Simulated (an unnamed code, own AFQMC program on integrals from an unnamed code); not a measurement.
# ZrH₂Se₂F₂ (singlet): quantum Monte Carlo beside coupled cluster, def2-SVP

Aim: compute ZrH₂Se₂F₂ (singlet) with auxiliary-field quantum Monte Carlo on the same integrals as coupled cluster, and set the energies side by side.

Program: unnamed code, Gaussian basis, and an in-house AFQMC program on its integrals; all values are calculated. Level of theory: def2-SVP, frozen cores. These are calculated values, not measurements.

Plan: CCSD(T) on RHF; CCSD(T) on RHF; PBE (unrestricted); CCSD(T) on RHF; PBE (unrestricted); r2SCAN (unrestricted); r2SCAN (unrestricted); PBE0 (unrestricted); B3LYP (unrestricted); PBE0 (unrestricted); wB97M-V (unrestricted); B2PLYP (unrestricted); B3LYP (unrestricted); wB97M-V (unrestricted); B2PLYP (unrestricted); Phaseless AFQMC, CISD trial on RHF; UHF.

17 further runs of the same task are left out: 2 that didn't finish, 15 set aside as unsound or not needed.

## 1. What is computed

The geometry is a PBE0/def2-SVP stationary point (not a proven minimum). No spin-orbit coupling is included. Elements past krypton take def2 core potentials. The filled d shell of Se may be among the frozen orbitals whatever the setting's name suggests; the logs give the count.

7 atoms, charge 0, spin multiplicity 1.

Atoms are counted from 1 here; the program's logs count them from 0.

Bond lengths: F1–Zr2 1.889 Å, Zr2–F3 1.892 Å, Zr2–Se4 2.567 Å, Zr2–Se5 2.574 Å, Se4–H6 1.476 Å, Se5–H7 1.477 Å. Angles: F1–Zr2–F3 115.1°, F1–Zr2–Se4 104.7°, F1–Zr2–Se5 110.8°, F3–Zr2–Se4 111.6°, F3–Zr2–Se5 106.4°, Se4–Zr2–Se5 108.1°, Zr2–Se4–H6 88.4°, Zr2–Se5–H7 87.8°.

## 2. CCSD(T) on RHF

Contents of in.yaml:

```yaml
crystal:
  periodic: [false, false, false]
  atoms:
    - {symbol: F, position_ang: [0.368081, -2.410462, -0.507093]}
    - {symbol: Zr, position_ang: [0.173600, -0.617722, 0.056884]}
    - {symbol: F, position_ang: [1.261532, -0.113444, 1.519898]}
    - {symbol: Se, position_ang: [-2.322275, -0.373294, 0.604531]}
    - {symbol: Se, position_ang: [0.734048, 1.008256, -1.857979]}
    - {symbol: H, position_ang: [-2.023077, 0.952801, 1.180726]}
    - {symbol: H, position_ang: [1.869291, 1.485966, -1.042567]}
basis:
  gaussian: {orbitals: def2-SVP}
magnetization: {spin_polarized: false}
correlation: {method: ccsd_t, electrons: outside_noble_gas, hamiltonian_folder: ham}
```

On the command line:

```sh
dft run in.yaml --threads 1 --pin off --events-out ev --progress --plain --max-ram 15360MiB --backend cuda --devices 0, --max-vram 18GiB
```

The log of the run:

```text
Functional definition: HF
  name "HF"
  cite "Fock, Z. Phys. 61, 126 (1930) doi:10.1007/BF01340294"
  parent pbe
  exchange = exact_x
  correlation = 0
1302 factors; integrals over basis functions are off by at most 9.5e-4 eV
mean field evaluation 1: about -137297.3619 eV, gradient 4.6e1 eV
mean field evaluation 2: about -137297.3937 eV, gradient 4.6e1 eV
mean field evaluation 4: about -137302.1715 eV, gradient 2.6e0 eV
mean field evaluation 8: about -137302.2238 eV, gradient 2.9e-1 eV
mean field evaluation 16: about -137297.3617 eV, gradient 4.6e1 eV
mean field -137302.22456114 eV, -5045.7636858313 hartree, gradient 2.0e-6 eV, S^2 0.000000; 0 other end points of the search recorded, 0 dependent functions left out
34 core orbitals not correlated: weight in the atoms' cores, before any rotation towards them, 0.738 or more for the frozen orbitals, at most 0.254 for the correlated occupied ones
reference -137302.22456114 eV, -5045.7636858313 hartree; 16, 16 occupied and 83, 83 virtual orbitals, 1302 factors
second order -19.65131641 eV of doubles, -0.00000000 eV of singles
cycle   1  -19.57839864 eV  change    7.3e-2 eV  update   1.7e-1
cycle   2  -20.16450604 eV  change   -5.9e-1 eV  update   6.5e-2
cycle   3  -20.32421211 eV  change   -1.6e-1 eV  update   2.9e-2
cycle   4  -20.32331152 eV  change    9.0e-4 eV  update   6.5e-3
cycle   5  -20.31494353 eV  change    8.4e-3 eV  update   2.7e-3
cycle   6  -20.31532207 eV  change   -3.8e-4 eV  update   1.1e-3
cycle   7  -20.31526774 eV  change    5.4e-5 eV  update   3.8e-4
cycle   8  -20.31518601 eV  change    8.2e-5 eV  update   1.7e-4
cycle   9  -20.31526429 eV  change   -7.8e-5 eV  update   5.5e-5
cycle  10  -20.31528897 eV  change   -2.5e-5 eV  update   2.2e-5
perturbative correction -0.61278604 eV, -0.0225194717 hartree
Total energy: -137323.15263615 eV, -5046.5327784026 hartree
```

It took 2.6 s on 1 × NVIDIA H100 80GB HBM3 with 1 thread of AMD EPYC 7R13 (Zen 3), shared host; peak host memory 0.79 GiB.

From the report: correlation -20.9281 eV; T1 0.020; largest double amplitude 0.03.

This run also writes the integrals to the folder ham.

## 3. CCSD(T) on RHF

in.yaml, as its differences from that of step 2:

```diff
@@ -11,4 +11,4 @@
 basis:
-  gaussian: {orbitals: def2-SVP}
+  gaussian: {orbitals: def2-TZVPP}
 magnetization: {spin_polarized: false}
-correlation: {method: ccsd_t, electrons: outside_noble_gas, hamiltonian_folder: ham}
+correlation: {method: ccsd_t, electrons: outside_noble_gas}
```

Launched as before.

The log of the run:

```text
Functional definition: HF
  name "HF"
  cite "Fock, Z. Phys. 61, 126 (1930) doi:10.1007/BF01340294"
  parent pbe
  exchange = exact_x
  correlation = 0
1594 factors; integrals over basis functions are off by at most 8.0e-4 eV
mean field evaluation 1: about -137320.4275 eV, gradient 5.0e1 eV
mean field evaluation 2: about -137320.6325 eV, gradient 5.0e1 eV
mean field evaluation 4: about -137325.6560 eV, gradient 2.8e0 eV
mean field evaluation 8: about -137325.7359 eV, gradient 3.7e-1 eV
mean field evaluation 16: about -137325.7372 eV, gradient 2.5e-6 eV
mean field -137325.73718759 eV, -5046.6277589161 hartree, gradient 2.5e-6 eV, S^2 0.000000; 0 other end points of the search recorded, 0 dependent functions left out
34 core orbitals not correlated: weight in the atoms' cores, before any rotation towards them, 0.682 or more for the frozen orbitals, at most 0.309 for the correlated occupied ones
reference -137325.73718759 eV, -5046.6277589161 hartree; 16, 16 occupied and 192, 192 virtual orbitals, 1594 factors
second order -25.58405002 eV of doubles, -0.00000000 eV of singles
cycle   1  -25.34126992 eV  change    2.4e-1 eV  update   1.6e-1
cycle   2  -26.00294698 eV  change   -6.6e-1 eV  update   6.7e-2
cycle   3  -26.19847323 eV  change   -2.0e-1 eV  update   2.8e-2
cycle   4  -26.18367935 eV  change    1.5e-2 eV  update   7.3e-3
cycle   5  -26.17360251 eV  change    1.0e-2 eV  update   2.9e-3
cycle   6  -26.17515443 eV  change   -1.6e-3 eV  update   1.2e-3
cycle   7  -26.17489698 eV  change    2.6e-4 eV  update   4.5e-4
cycle   8  -26.17471692 eV  change    1.8e-4 eV  update   1.9e-4
cycle   9  -26.17486233 eV  change   -1.5e-4 eV  update   6.9e-5
cycle  10  -26.17489096 eV  change   -2.9e-5 eV  update   2.5e-5
perturbative correction -1.10236142 eV, -0.0405110351 hartree
Total energy: -137353.01443998 eV, -5047.6301794520 hartree
```

It took 2.6 s on 1 × NVIDIA H100 80GB HBM3 with 1 thread of AMD EPYC 7R13 (Zen 3), shared host; peak host memory 0.81 GiB.

From the report: correlation -27.2773 eV; T1 0.018; largest double amplitude 0.02.

## 4. PBE (unrestricted)

in.yaml, as its differences from that of step 3:

```diff
@@ -11,4 +11,5 @@
 basis:
-  gaussian: {orbitals: def2-TZVPP}
-magnetization: {spin_polarized: false}
-correlation: {method: ccsd_t, electrons: outside_noble_gas}
+  gaussian: {orbitals: def2-SVP}
+magnetization: {spin_polarized: true, initial_magnetization: 0}
+hamiltonian: {xc: {name: PBE}}
+output: {orbitals: {seedname: orbitals}}
```

On the command line:

```sh
dft run in.yaml --threads 1 --pin off --events-out ev --progress --plain --max-ram 5120MiB --backend cpu
```

The log of the run:

```text
Functional definition: PBE
  name "PBE"
  cite "Perdew, Burke & Ernzerhof, Phys. Rev. Lett. 77, 3865 (1996) doi:10.1103/PhysRevLett.77.3865"
  parent pbe
  parameter kappa = 0.804
  parameter beta = 0.06672455060314922
  exchange = pbe_x(kappa = kappa, mu = beta*pi^2/3)
  correlation = pbe_c(beta = beta)
1382 factors; their error is unknown
mean field evaluation 1: about -137405.1547 eV, gradient 3.4e1 eV
mean field evaluation 2: about -137361.2609 eV, gradient 1.2e2 eV
mean field evaluation 4: about -137408.2484 eV, gradient 1.0e1 eV
mean field evaluation 8: about -137408.9558 eV, gradient 2.5e-1 eV
mean field evaluation 16: about -137408.7464 eV, gradient 9.4e-4 eV
mean field -137408.74640308 eV, -5049.6782913196 hartree, gradient 3.1e-5 eV, S^2 0.000000; 0 other end points of the search recorded, 0 dependent functions left out
reference -137408.74647606 eV, -5049.6782940016 hartree; 50, 50 occupied and 83, 83 virtual orbitals, 1382 factors
Total energy: -137408.74647606 eV, -5049.6782940016 hartree
```

Run time: 7 s. Hardware: 1 thread of AMD EPYC 7R13 (Zen 3), shared host; peak memory 0.73 GiB.

From the report: ⟨S²⟩ of the determinant 0.000 (pure singlet: 0.00).

## 5. CCSD(T) on RHF

in.yaml, as its differences from that of step 4:

```diff
@@ -11,5 +11,4 @@
 basis:
-  gaussian: {orbitals: def2-SVP}
-magnetization: {spin_polarized: true, initial_magnetization: 0}
-hamiltonian: {xc: {name: PBE}}
-output: {orbitals: {seedname: orbitals}}
+  gaussian: {orbitals: "def2-QZVPP.json"}
+magnetization: {spin_polarized: false}
+correlation: {method: ccsd_t, electrons: outside_noble_gas}
```

On the command line:

```sh
dft run in.yaml --threads 1 --pin off --events-out ev --progress --plain --max-ram 15360MiB --backend cuda --devices 0, --max-vram 18GiB
```

The log of the run:

```text
Functional definition: HF
  name "HF"
  cite "Fock, Z. Phys. 61, 126 (1930) doi:10.1007/BF01340294"
  parent pbe
  exchange = exact_x
  correlation = 0
2772 factors; integrals over basis functions are off by at most 6.3e-4 eV
mean field evaluation 1: about -137323.5153 eV, gradient 5.0e1 eV
mean field evaluation 2: about -137323.6633 eV, gradient 5.0e1 eV
mean field evaluation 4: about -137328.6170 eV, gradient 3.1e0 eV
mean field evaluation 8: about -137328.6875 eV, gradient 4.1e-1 eV
mean field evaluation 16: about -137328.6891 eV, gradient 2.8e-6 eV
mean field -137328.68906691 eV, -5046.7362384801 hartree, gradient 2.8e-6 eV, S^2 0.000000; 0 other end points of the search recorded, 0 dependent functions left out
34 core orbitals not correlated: weight in the atoms' cores, before any rotation towards them, 0.676 or more for the frozen orbitals, at most 0.316 for the correlated occupied ones
reference -137328.68906691 eV, -5046.7362384801 hartree; 16, 16 occupied and 383, 383 virtual orbitals, 2772 factors
second order -27.79953293 eV of doubles, -0.00000000 eV of singles
cycle   1  -27.33624713 eV  change    4.6e-1 eV  update   1.6e-1
cycle   2  -28.00160572 eV  change   -6.7e-1 eV  update   6.7e-2
cycle   3  -28.20116614 eV  change   -2.0e-1 eV  update   2.7e-2
cycle   4  -28.18161722 eV  change    2.0e-2 eV  update   7.2e-3
cycle   5  -28.17160997 eV  change    1.0e-2 eV  update   2.8e-3
cycle   6  -28.17327060 eV  change   -1.7e-3 eV  update   1.2e-3
cycle   7  -28.17298711 eV  change    2.8e-4 eV  update   4.4e-4
cycle   8  -28.17278084 eV  change    2.1e-4 eV  update   1.9e-4
cycle   9  -28.17293185 eV  change   -1.5e-4 eV  update   6.8e-5
cycle  10  -28.17297159 eV  change   -4.0e-5 eV  update   2.4e-5
perturbative correction -1.25579517 eV, -0.0461496214 hartree
Total energy: -137358.11783367 eV, -5047.8177257111 hartree
```

It took 15 s on 1 × NVIDIA H100 80GB HBM3 with 1 thread of AMD EPYC 7R13 (Zen 3), shared host; peak host memory 2.1 GiB.

From the report: correlation -29.4288 eV; T1 0.017; largest double amplitude 0.02.

## 6. PBE (unrestricted)

in.yaml, as its differences from that of step 5:

```diff
@@ -11,4 +11,5 @@
 basis:
-  gaussian: {orbitals: "def2-QZVPP.json"}
-magnetization: {spin_polarized: false}
-correlation: {method: ccsd_t, electrons: outside_noble_gas}
+  gaussian: {orbitals: def2-TZVP}
+magnetization: {spin_polarized: true, initial_magnetization: 0}
+hamiltonian: {xc: {name: PBE}}
+output: {orbitals: {seedname: orbitals}}
```

Launched as before.

The log of the run:

```text
Functional definition: PBE
  name "PBE"
  cite "Perdew, Burke & Ernzerhof, Phys. Rev. Lett. 77, 3865 (1996) doi:10.1103/PhysRevLett.77.3865"
  parent pbe
  parameter kappa = 0.804
  parameter beta = 0.06672455060314922
  exchange = pbe_x(kappa = kappa, mu = beta*pi^2/3)
  correlation = pbe_c(beta = beta)
1495 factors; their error is unknown
mean field evaluation 1: about -137426.8655 eV, gradient 4.0e1 eV
mean field evaluation 2: about -137372.8282 eV, gradient 1.4e2 eV
mean field evaluation 4: about -137430.7015 eV, gradient 1.3e1 eV
mean field evaluation 8: about -137431.7163 eV, gradient 1.6e-1 eV
mean field evaluation 16: about -137431.6580 eV, gradient 2.1e-3 eV
mean field -137431.65804540 eV, -5050.5202786448 hartree, gradient 1.8e-5 eV, S^2 0.000000; 0 other end points of the search recorded, 0 dependent functions left out
reference -137431.65811116 eV, -5050.5202810617 hartree; 50, 50 occupied and 160, 160 virtual orbitals, 1495 factors
Total energy: -137431.65811116 eV, -5050.5202810617 hartree
```

Wall time 2 s (1 × NVIDIA H100 80GB HBM3 with 1 thread of AMD EPYC 7R13 (Zen 3), shared host); peak host memory 0.86 GiB.

From the report: ⟨S²⟩ of the determinant 0.000 (pure singlet: 0.00).

## 7. r2SCAN (unrestricted)

in.yaml, as its differences from that of step 6:

```diff
@@ -11,5 +11,4 @@
 basis:
-  gaussian: {orbitals: def2-TZVP}
+  gaussian: {orbitals: def2-SVP}
 magnetization: {spin_polarized: true, initial_magnetization: 0}
-hamiltonian: {xc: {name: PBE}}
-output: {orbitals: {seedname: orbitals}}
+hamiltonian: {xc: {name: r2SCAN}}
```

On the command line:

```sh
dft run in.yaml --threads 1 --pin off --events-out ev --progress --plain --max-ram 5120MiB --backend cpu
```

The log of the run:

```text
Functional definition: r2SCAN
  name "r2SCAN"
  cite "Furness, Kaplan, Ning, Perdew & Sun, J. Phys. Chem. Lett. 11, 8208 (2020) doi:10.1021/acs.jpclett.0c02405"
  cite "Furness, Kaplan, Ning, Perdew & Sun, J. Phys. Chem. Lett. 11, 9248 (2020) doi:10.1021/acs.jpclett.0c03077"
  parent r2scan
  parameter k0 = 0.174
  parameter k1 = 0.065
  parameter a1 = 4.9479
  exchange = r2scan_x(k0 = k0, k1 = k1, a1 = a1)
  correlation = r2scan_c
1382 factors; their error is unknown
mean field evaluation 1: about -137427.6171 eV, gradient 3.4e1 eV
mean field evaluation 2: about -137388.0227 eV, gradient 1.2e2 eV
mean field evaluation 4: about -137431.1228 eV, gradient 7.6e0 eV
mean field evaluation 8: about -137431.5036 eV, gradient 1.3e-1 eV
mean field evaluation 16: about -137431.2937 eV, gradient 2.2e-4 eV
mean field -137431.29369417 eV, -5050.5068889840 hartree, gradient 2.0e-5 eV, S^2 0.000000; 0 other end points of the search recorded, 0 dependent functions left out
reference -137431.29373758 eV, -5050.5068905793 hartree; 50, 50 occupied and 83, 83 virtual orbitals, 1382 factors
Total energy: -137431.29373758 eV, -5050.5068905793 hartree
```

Wall time 17 s (1 thread of AMD EPYC 7R13 (Zen 3), shared host); peak memory 0.73 GiB.

From the report: ⟨S²⟩ of the determinant 0.000 (pure singlet: 0.00).

## 8. r2SCAN (unrestricted)

in.yaml, as its differences from that of step 7:

```diff
@@ -11,3 +11,3 @@
 basis:
-  gaussian: {orbitals: def2-SVP}
+  gaussian: {orbitals: def2-TZVP}
 magnetization: {spin_polarized: true, initial_magnetization: 0}
```

On the command line:

```sh
dft run in.yaml --threads 1 --pin off --events-out ev --progress --plain --max-ram 15360MiB --backend cuda --devices 0, --max-vram 18GiB
```

The log of the run:

```text
Functional definition: r2SCAN
  name "r2SCAN"
  cite "Furness, Kaplan, Ning, Perdew & Sun, J. Phys. Chem. Lett. 11, 8208 (2020) doi:10.1021/acs.jpclett.0c02405"
  cite "Furness, Kaplan, Ning, Perdew & Sun, J. Phys. Chem. Lett. 11, 9248 (2020) doi:10.1021/acs.jpclett.0c03077"
  parent r2scan
  parameter k0 = 0.174
  parameter k1 = 0.065
  parameter a1 = 4.9479
  exchange = r2scan_x(k0 = k0, k1 = k1, a1 = a1)
  correlation = r2scan_c
1495 factors; their error is unknown
mean field evaluation 1: about -137449.2613 eV, gradient 4.0e1 eV
mean field evaluation 2: about -137402.1284 eV, gradient 1.3e2 eV
mean field evaluation 4: about -137453.4474 eV, gradient 9.7e0 eV
mean field evaluation 8: about -137454.0137 eV, gradient 2.2e-1 eV
mean field evaluation 16: about -137453.9556 eV, gradient 1.3e-3 eV
mean field -137453.95564767 eV, -5051.3397004145 hartree, gradient 4.3e-5 eV, S^2 0.000000; 0 other end points of the search recorded, 0 dependent functions left out
reference -137453.95567263 eV, -5051.3397013316 hartree; 50, 50 occupied and 160, 160 virtual orbitals, 1495 factors
Total energy: -137453.95567263 eV, -5051.3397013316 hartree
```

It took 2.8 s on 1 × NVIDIA H100 80GB HBM3 with 1 thread of AMD EPYC 7R13 (Zen 3), shared host; peak host memory 0.94 GiB.

From the report: ⟨S²⟩ of the determinant 0.000 (pure singlet: 0.00).

## 9. PBE0 (unrestricted)

in.yaml, as its differences from that of step 8:

```diff
@@ -13,2 +13,3 @@
 magnetization: {spin_polarized: true, initial_magnetization: 0}
-hamiltonian: {xc: {name: r2SCAN}}
+hamiltonian: {xc: {name: PBE0}}
+output: {orbitals: {seedname: orbitals}}
```

Launched as before.

The log of the run:

```text
Functional definition: PBE0
  name "PBE0"
  cite "Adamo & Barone, J. Chem. Phys. 110, 6158 (1999) doi:10.1063/1.478522"
  cite "Perdew, Burke & Ernzerhof, Phys. Rev. Lett. 77, 3865 (1996) doi:10.1103/PhysRevLett.77.3865"
  parent pbe
  parameter a = 0.25
  parameter kappa = 0.804
  parameter beta = 0.06672455060314922
  exchange = (1 - a)*pbe_x(kappa = kappa, mu = beta*pi^2/3) + a*exact_x
  correlation = pbe_c(beta = beta)
1623 factors; their error is unknown
mean field evaluation 1: about -137429.5095 eV, gradient 3.8e1 eV
mean field evaluation 2: about -137405.2789 eV, gradient 9.8e1 eV
mean field evaluation 4: about -137433.9115 eV, gradient 4.3e0 eV
mean field evaluation 8: about -137434.8975 eV, gradient 3.9e-1 eV
mean field evaluation 16: about -137434.8977 eV, gradient 1.6e-4 eV
mean field -137434.89774556 eV, -5050.6393354297 hartree, gradient 2.1e-5 eV, S^2 0.000000; 0 other end points of the search recorded, 0 dependent functions left out
reference -137434.89779244 eV, -5050.6393371524 hartree; 50, 50 occupied and 160, 160 virtual orbitals, 1623 factors
Total energy: -137434.89779244 eV, -5050.6393371524 hartree
```

Wall time 2.2 s (1 × NVIDIA H100 80GB HBM3 with 1 thread of AMD EPYC 7R13 (Zen 3), shared host); peak host memory 0.87 GiB.

From the report: ⟨S²⟩ of the determinant 0.000 (pure singlet: 0.00).

## 10. B3LYP (unrestricted)

in.yaml, as its differences from that of step 9:

```diff
@@ -13,3 +13,2 @@
 magnetization: {spin_polarized: true, initial_magnetization: 0}
-hamiltonian: {xc: {name: PBE0}}
-output: {orbitals: {seedname: orbitals}}
+hamiltonian: {xc: {name: B3LYP}}
```

Same command.

The log of the run:

```text
Functional definition: B3LYP
  name "B3LYP"
  cite "Stephens, Devlin, Chabalowski & Frisch, J. Phys. Chem. 98, 11623 (1994) doi:10.1021/j100096a001"
  cite "Becke, Phys. Rev. A 38, 3098 (1988) doi:10.1103/PhysRevA.38.3098"
  cite "Lee, Yang & Parr, Phys. Rev. B 37, 785 (1988) doi:10.1103/PhysRevB.37.785"
  cite "Vosko, Wilk & Nusair, Can. J. Phys. 58, 1200 (1980) doi:10.1139/p80-159"
  parameter a0 = 0.2
  parameter ax = 0.72
  parameter ac = 0.81
  exchange = (1 - a0 - ax)*slater_x + ax*b88_x + a0*exact_x
  correlation = (1 - ac)*vwn_rpa_c + ac*lyp_c
1573 factors; their error is unknown
mean field evaluation 1: about -137452.4811 eV, gradient 4.1e1 eV
mean field evaluation 2: about -137416.9404 eV, gradient 1.2e2 eV
mean field evaluation 4: about -137457.4612 eV, gradient 5.8e0 eV
mean field evaluation 8: about -137457.6581 eV, gradient 1.2e-1 eV
mean field evaluation 16: about -137458.3491 eV, gradient 6.9e-4 eV
mean field -137458.34914256 eV, -5051.5011583738 hartree, gradient 3.3e-5 eV, S^2 0.000000; 0 other end points of the search recorded, 0 dependent functions left out
reference -137458.34944862 eV, -5051.5011696210 hartree; 50, 50 occupied and 160, 160 virtual orbitals, 1573 factors
Total energy: -137458.34944862 eV, -5051.5011696210 hartree
```

Run time: 2.2 s. Hardware: 1 × NVIDIA H100 80GB HBM3 with 1 thread of AMD EPYC 7R13 (Zen 3), shared host; peak host memory 0.87 GiB.

From the report: ⟨S²⟩ of the determinant 0.000 (pure singlet: 0.00).

## 11. PBE0 (unrestricted)

in.yaml, as its differences from that of step 10:

```diff
@@ -11,4 +11,5 @@
 basis:
-  gaussian: {orbitals: def2-TZVP}
+  gaussian: {orbitals: def2-SVP}
 magnetization: {spin_polarized: true, initial_magnetization: 0}
-hamiltonian: {xc: {name: B3LYP}}
+hamiltonian: {xc: {name: PBE0}}
+output: {orbitals: {seedname: orbitals}}
```

On the command line:

```sh
dft run in.yaml --threads 1 --pin off --events-out ev --progress --plain --max-ram 5120MiB --backend cpu
```

The log of the run:

```text
Functional definition: PBE0
  name "PBE0"
  cite "Adamo & Barone, J. Chem. Phys. 110, 6158 (1999) doi:10.1063/1.478522"
  cite "Perdew, Burke & Ernzerhof, Phys. Rev. Lett. 77, 3865 (1996) doi:10.1103/PhysRevLett.77.3865"
  parent pbe
  parameter a = 0.25
  parameter kappa = 0.804
  parameter beta = 0.06672455060314922
  exchange = (1 - a)*pbe_x(kappa = kappa, mu = beta*pi^2/3) + a*exact_x
  correlation = pbe_c(beta = beta)
1302 factors; integrals over basis functions are off by at most 9.5e-4 eV
mean field evaluation 1: about -137407.9699 eV, gradient 3.4e1 eV
mean field evaluation 2: about -137386.3776 eV, gradient 8.8e1 eV
mean field evaluation 4: about -137411.8351 eV, gradient 3.5e0 eV
mean field evaluation 8: about -137411.9904 eV, gradient 2.8e-1 eV
mean field evaluation 16: about -137411.9907 eV, gradient 2.0e-4 eV
mean field -137411.99073740 eV, -5049.7975184069 hartree, gradient 5.5e-5 eV, S^2 0.000000; 0 other end points of the search recorded, 0 dependent functions left out
reference -137411.99079297 eV, -5049.7975204488 hartree; 50, 50 occupied and 83, 83 virtual orbitals, 1302 factors
Total energy: -137411.99079297 eV, -5049.7975204488 hartree
```

Wall time 12 s (1 thread of AMD EPYC 7R13 (Zen 3), shared host); peak memory 0.73 GiB.

From the report: ⟨S²⟩ of the determinant 0.000 (pure singlet: 0.00).

(Part 1 of 2 ends here.)
